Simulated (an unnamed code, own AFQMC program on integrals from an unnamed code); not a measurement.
**WN (doublet): quantum Monte Carlo beside coupled cluster at distance W1–N2 = 1.502 Å, def2-SVP**

How near does AFQMC come to the top of the ladder for WN (doublet)?

Program: unnamed code, Gaussian basis, and an in-house AFQMC program on its integrals; all values are calculated. Level of theory: def2-SVP, frozen cores. These are calculated values, not measurements.

The runs, in order: PBE (unrestricted); r2SCAN (unrestricted); PBE0 (unrestricted); B3LYP (unrestricted); wB97M-V (unrestricted); B2PLYP (unrestricted); CCSD(T) on UHF; Phaseless AFQMC, CISD trial on UHF; CCSD(T) on ROHF; Phaseless AFQMC, CISD trial on ROHF.

15 further runs of the same task are left out: 1 for a known fault of the program, 7 that didn't finish, 7 set aside as unsound or not needed. Runs told in other sessions of the task aren't counted.

**1. What is computed**

The geometry derives from a PBE0/def2-TZVP stationary point (not a proven minimum). One bond is set to the value named and the two fragments are kept rigid. No spin-orbit coupling is included. Elements past krypton take def2 core potentials.

2 atoms, charge 0, spin multiplicity 2.

Atoms are counted from 1 here; the program's logs count them from 0.

Bond lengths: W1–N2 1.502 Å.

**2. PBE (unrestricted)**

The input, in.yaml:

```yaml
crystal:
  periodic: [false, false, false]
  atoms:
    - {symbol: W, position_ang: [0.000000, 0.000000, 0.000000]}
    - {symbol: N, position_ang: [0.000000, 0.000000, 1.502000]}
basis:
  gaussian: {orbitals: def2-SVP}
magnetization: {spin_polarized: true, initial_magnetization: 1}
hamiltonian: {xc: {name: PBE}}
output: {orbitals: {seedname: orbitals}}
```

Run with:

```
$ dft run in.yaml --threads 1 --pin off --events-out ev --progress --plain --max-ram 1382MiB
```

Standard output:

```text
Functional definition: PBE
  name "PBE"
  cite "Perdew, Burke & Ernzerhof, Phys. Rev. Lett. 77, 3865 (1996) doi:10.1103/PhysRevLett.77.3865"
  parent pbe
  parameter kappa = 0.804
  parameter beta = 0.06672455060314922
  exchange = pbe_x(kappa = kappa, mu = beta*pi^2/3)
  correlation = pbe_c(beta = beta)
479 factors; their error is unknown
mean field evaluation 1: about -3295.1791 eV, gradient 6.1e1 eV
mean field evaluation 2: about -3112.9572 eV, gradient 1.7e2 eV
mean field evaluation 4: about -3302.4439 eV, gradient 3.0e1 eV
mean field evaluation 8: about -3309.4234 eV, gradient 3.7e-1 eV
mean field evaluation 16: about -3309.3891 eV, gradient 6.3e-3 eV
mean field evaluation 32: about -3309.4239 eV, gradient 6.6e-3 eV
mean field evaluation 64: about -3309.6485 eV, gradient 8.8e-6 eV
mean field evaluation 96: about -3309.3976 eV, gradient 2.2e-1 eV
mean field evaluation 128: about -3309.2176 eV, gradient 7.5e-1 eV
mean field -3309.64847597 eV, -121.6273381315 hartree, gradient 8.7e-6 eV, S^2 1.474520; 11 other end points of the search recorded, 0 dependent functions left out
reference -3309.64850945 eV, -121.6273393619 hartree; 11, 10 occupied and 35, 36 virtual orbitals, 479 factors
Total energy: -3309.64850945 eV, -121.6273393619 hartree
```

It took 21 s on 1 thread of Intel Xeon Platinum 8175M at 2.50GHz (Skylake/Cascade Lake), shared host.

From the report: ⟨S²⟩ of the determinant 1.475 (pure doublet: 0.75). The determinant of PBE (⟨S²⟩ 1.47) is far from a pure spin state, so its energy mixes those of several spin states; that is harmless only where they are near-degenerate.

**3. r2SCAN (unrestricted)**

Changes to in.yaml since step 2:

```diff
@@ -8,3 +8,2 @@
 magnetization: {spin_polarized: true, initial_magnetization: 1}
-hamiltonian: {xc: {name: PBE}}
-output: {orbitals: {seedname: orbitals}}
+hamiltonian: {xc: {name: r2SCAN}}
```

Launched as before.

Standard output, cut to the lines that bear on the results:

```text
Functional definition: r2SCAN
  name "r2SCAN"
  cite "Furness, Kaplan, Ning, Perdew & Sun, J. Phys. Chem. Lett. 11, 8208 (2020) doi:10.1021/acs.jpclett.0c02405"
  cite "Furness, Kaplan, Ning, Perdew & Sun, J. Phys. Chem. Lett. 11, 9248 (2020) doi:10.1021/acs.jpclett.0c03077"
  parent r2scan
[...]
479 factors; their error is unknown
[...]
mean field -3310.22620697 eV, -121.6485693543 hartree, gradient 1.2e-5 eV, S^2 1.588825; 10 other end points of the search recorded, 0 dependent functions left out
reference -3310.22622774 eV, -121.6485701174 hartree; 11, 10 occupied and 35, 36 virtual orbitals, 479 factors
Total energy: -3310.22622774 eV, -121.6485701174 hartree
```

It took 28 s on 1 thread of Intel Xeon Platinum 8175M at 2.50GHz (Skylake/Cascade Lake), shared host.

From the report: ⟨S²⟩ of the determinant 1.589 (pure doublet: 0.75). The determinant of r2SCAN (⟨S²⟩ 1.59) is far from a pure spin state, so its energy mixes those of several spin states; that is harmless only where they are near-degenerate.

**4. PBE0 (unrestricted)**

Changes to in.yaml since step 3:

```diff
@@ -8,2 +8,3 @@
 magnetization: {spin_polarized: true, initial_magnetization: 1}
-hamiltonian: {xc: {name: r2SCAN}}
+hamiltonian: {xc: {name: PBE0}}
+output: {orbitals: {seedname: orbitals}}
```

Launched as before.

Standard output, cut to the lines that bear on the results:

```text
Functional definition: PBE0
  name "PBE0"
  cite "Adamo & Barone, J. Chem. Phys. 110, 6158 (1999) doi:10.1063/1.478522"
  cite "Perdew, Burke & Ernzerhof, Phys. Rev. Lett. 77, 3865 (1996) doi:10.1103/PhysRevLett.77.3865"
  parent pbe
[...]
459 factors; integrals over basis functions are off by at most 1.0e-3 eV
[...]
mean field -3307.99393397 eV, -121.5665348347 hartree, gradient 1.3e-5 eV, S^2 1.491367; 5 other end points of the search recorded, 0 dependent functions left out
reference -3307.99395961 eV, -121.5665357770 hartree; 11, 10 occupied and 35, 36 virtual orbitals, 459 factors
Total energy: -3307.99395961 eV, -121.5665357770 hartree
```

It took 8.5 s on 1 thread of Intel Xeon Platinum 8175M at 2.50GHz (Skylake/Cascade Lake), shared host.

From the report: ⟨S²⟩ of the determinant 1.491 (pure doublet: 0.75). The determinant of PBE0 (⟨S²⟩ 1.49) is far from a pure spin state, so its energy mixes those of several spin states; that is harmless only where they are near-degenerate.

**5. B3LYP (unrestricted)**

Changes to in.yaml since step 4:

```diff
@@ -8,3 +8,2 @@
 magnetization: {spin_polarized: true, initial_magnetization: 1}
-hamiltonian: {xc: {name: PBE0}}
-output: {orbitals: {seedname: orbitals}}
+hamiltonian: {xc: {name: B3LYP}}
```

Launched as before.

Standard output, cut to the lines that bear on the results:

```text
Functional definition: B3LYP
  name "B3LYP"
  cite "Stephens, Devlin, Chabalowski & Frisch, J. Phys. Chem. 98, 11623 (1994) doi:10.1021/j100096a001"
  cite "Becke, Phys. Rev. A 38, 3098 (1988) doi:10.1103/PhysRevA.38.3098"
  cite "Lee, Yang & Parr, Phys. Rev. B 37, 785 (1988) doi:10.1103/PhysRevB.37.785"
  cite "Vosko, Wilk & Nusair, Can. J. Phys. 58, 1200 (1980) doi:10.1139/p80-159"
[...]
459 factors; integrals over basis functions are off by at most 1.0e-3 eV
[...]
mean field -3310.67281620 eV, -121.6649819408 hartree, gradient 2.2e-5 eV, S^2 1.377284; 7 other end points of the search recorded, 0 dependent functions left out
reference -3310.67299174 eV, -121.6649883916 hartree; 11, 10 occupied and 35, 36 virtual orbitals, 459 factors
Total energy: -3310.67299174 eV, -121.6649883916 hartree
```

Wall time 9.5 s (1 thread of Intel Xeon Platinum 8175M at 2.50GHz (Skylake/Cascade Lake), shared host).

From the report: ⟨S²⟩ of the determinant 1.377 (pure doublet: 0.75). The determinant of B3LYP (⟨S²⟩ 1.38) is far from a pure spin state, so its energy mixes those of several spin states; that is harmless only where they are near-degenerate.

**6. wB97M-V (unrestricted)**

Changes to in.yaml since step 5:

```diff
@@ -8,2 +8,3 @@
 magnetization: {spin_polarized: true, initial_magnetization: 1}
-hamiltonian: {xc: {name: B3LYP}}
+hamiltonian: {xc: {name: wB97M-V}}
+output: {orbitals: {seedname: orbitals}}
```

Launched as before.

Standard output, cut to the lines that bear on the results:

```text
Functional definition: wB97M-V
  name "wB97M-V"
  cite "Mardirossian & Head-Gordon, J. Chem. Phys. 144, 214110 (2016) doi:10.1063/1.4952647"
  cite "Becke, J. Chem. Phys. 107, 8554 (1997) doi:10.1063/1.475007"
  cite "Vydrov & Van Voorhis, J. Chem. Phys. 133, 244103 (2010) doi:10.1063/1.3521275"
  # Of w^i u^j: cxij and so on, Table III.
[...]
  gx(w, u) = 1 - cx + cx01*u + cx10*w
  gss(w, u) = css00 + css04*u^4 + css10*w + css20*w^2 + css43*w^4*u^3
  gos(w, u) = cos00 + cos10*w + (cos20 + cos21*u)*w^2 + (cos60 + cos61*u)*w^6
[...]
      + integral(e_c_pw_mod_opposite_spin*gos(b97_w_opposite, b97_u_opposite)) + vv10(b, c)
459 factors; integrals over basis functions are off by at most 1.0e-3 eV
105 factors; integrals over basis functions are off by at most 8.5e-4 eV
[...]
mean field -3306.93211155 eV, -121.5275135805 hartree, gradient 2.5e-5 eV, S^2 1.271696; 8 other end points of the search recorded, 0 dependent functions left out
reference -3306.93215077 eV, -121.5275150217 hartree; 11, 10 occupied and 35, 36 virtual orbitals, 459 factors
Total energy: -3306.93215077 eV, -121.5275150217 hartree
```

Wall time 31 s (1 thread of Intel Xeon Platinum 8175M at 2.50GHz (Skylake/Cascade Lake), shared host); peak memory 0.25 GiB.

From the report: ⟨S²⟩ of the determinant 1.272 (pure doublet: 0.75). The determinant of wB97M-V (⟨S²⟩ 1.27) is far from a pure spin state, so its energy mixes those of several spin states; that is harmless only where they are near-degenerate.

**7. B2PLYP (unrestricted)**

Changes to in.yaml since step 6:

```diff
@@ -8,3 +8,3 @@
 magnetization: {spin_polarized: true, initial_magnetization: 1}
-hamiltonian: {xc: {name: wB97M-V}}
-output: {orbitals: {seedname: orbitals}}
+hamiltonian: {xc: {name: B2PLYP}}
+correlation: {electrons: outside_noble_gas}
```

The command is unchanged.

Standard output, cut to the lines that bear on the results:

```text
Functional definition: B2PLYP
  name "B2PLYP"
  cite "Grimme, J. Chem. Phys. 124, 034108 (2006) doi:10.1063/1.2148954"
  cite "Becke, Phys. Rev. A 38, 3098 (1988) doi:10.1103/PhysRevA.38.3098"
  cite "Lee, Yang & Parr, Phys. Rev. B 37, 785 (1988) doi:10.1103/PhysRevB.37.785"
[...]
459 factors; integrals over basis functions are off by at most 1.0e-3 eV
[...]
mean field -3300.12092976 eV, -121.2772072662 hartree, gradient 2.7e-6 eV, S^2 1.416612; 7 other end points of the search recorded, 0 dependent functions left out
5 core orbitals not correlated: weight in the atoms' cores, before any rotation towards them, 0.975 or more for the frozen orbitals, at most 0.017 for the correlated occupied ones
reference -3300.12104055 eV, -121.2772113380 hartree; 6, 5 occupied and 35, 36 virtual orbitals, 459 factors
second order -11.68505275 eV of doubles, -0.00000000 eV of singles
Total energy: -3303.27600480 eV, -121.3931541354 hartree
```

Run time: 17 s. Hardware: 1 thread of Intel Xeon Platinum 8175M at 2.50GHz (Skylake/Cascade Lake), shared host.

From the report: ⟨S²⟩ of the determinant 1.417 (pure doublet: 0.75). The determinant of B2PLYP (⟨S²⟩ 1.42) is far from a pure spin state, so its energy mixes those of several spin states; that is harmless only where they are near-degenerate.

**8. CCSD(T) on UHF**

Changes to in.yaml since step 7:

```diff
@@ -8,3 +8,2 @@
 magnetization: {spin_polarized: true, initial_magnetization: 1}
-hamiltonian: {xc: {name: B2PLYP}}
-correlation: {electrons: outside_noble_gas}
+correlation: {method: ccsd_t, electrons: outside_noble_gas, hamiltonian_folder: ham}
```

Same command.

Standard output, cut to the lines that bear on the results:

```text
Functional definition: HF
  name "HF"
  cite "Fock, Z. Phys. 61, 126 (1930) doi:10.1007/BF01340294"
  parent pbe
[...]
459 factors; integrals over basis functions are off by at most 1.0e-3 eV
[...]
mean field -3282.86308119 eV, -120.6429930291 hartree, gradient 6.1e-6 eV, S^2 1.529520; 27 other end points of the search recorded, 0 dependent functions left out
determinant -3282.86308119 eV, -120.6429930291 hartree, with singles and doubles -3291.26288229 eV, -120.9516800259 hartree
determinant -3282.66963066 eV, -120.6358838533 hartree, with singles and doubles -3290.97268282 eV, -120.9410153923 hartree
determinant -3282.51836891 eV, -120.6303250864 hartree, with singles and doubles -3290.84902476 eV, -120.9364710423 hartree
determinant -3281.96188318 eV, -120.6098746133 hartree, with singles and doubles -3290.26612790 eV, -120.9150499780 hartree
[...]
determinant -3282.66963066 eV, -120.6358838533 hartree, with singles and doubles -3291.14256452 eV, -120.9472584296 hartree
determinant -3282.51836891 eV, -120.6303250864 hartree, with singles and doubles -3291.03767486 eV, -120.9434038057 hartree
determinant -3282.61913500 eV, -120.6340281722 hartree, with singles and doubles -3291.16185212 eV, -120.9479672356 hartree
5 core orbitals not correlated: weight in the atoms' cores, before any rotation towards them, 0.968 or more for the frozen orbitals, at most 0.023 for the correlated occupied ones
reference -3282.86308119 eV, -120.6429930291 hartree; 6, 5 occupied and 35, 36 virtual orbitals, 459 factors
second order -8.89855424 eV of doubles, -0.00000000 eV of singles
cycle   1  -8.44420443 eV  change    8.1e-7 eV  update   4.6e-6
perturbative correction -0.49619984 eV, -0.0182350076 hartree
WARN: the results are in doubt because among natural orbitals the method converges to other amplitudes
Total energy: -3291.80348546 eV, -120.9715468259 hartree
In doubt: among natural orbitals the method converges to other amplitudes
```

It took 46 s on 1 thread of Intel Xeon Platinum 8175M at 2.50GHz (Skylake/Cascade Lake), shared host.

From the report: ⟨S²⟩ of the determinant 1.530 (pure doublet: 0.75); correlation -8.9404 eV; T1 0.040; largest double amplitude 0.18. The determinant of CCSD(T) (⟨S²⟩ 1.53) is far from a pure spin state, so its energy mixes those of several spin states; high orders of coupled cluster remove much of that, low ones don't. The program marks this result as in doubt; its last lines say why.

This run also writes the integrals to the folder ham.

(Continued in part 2 of 2.)
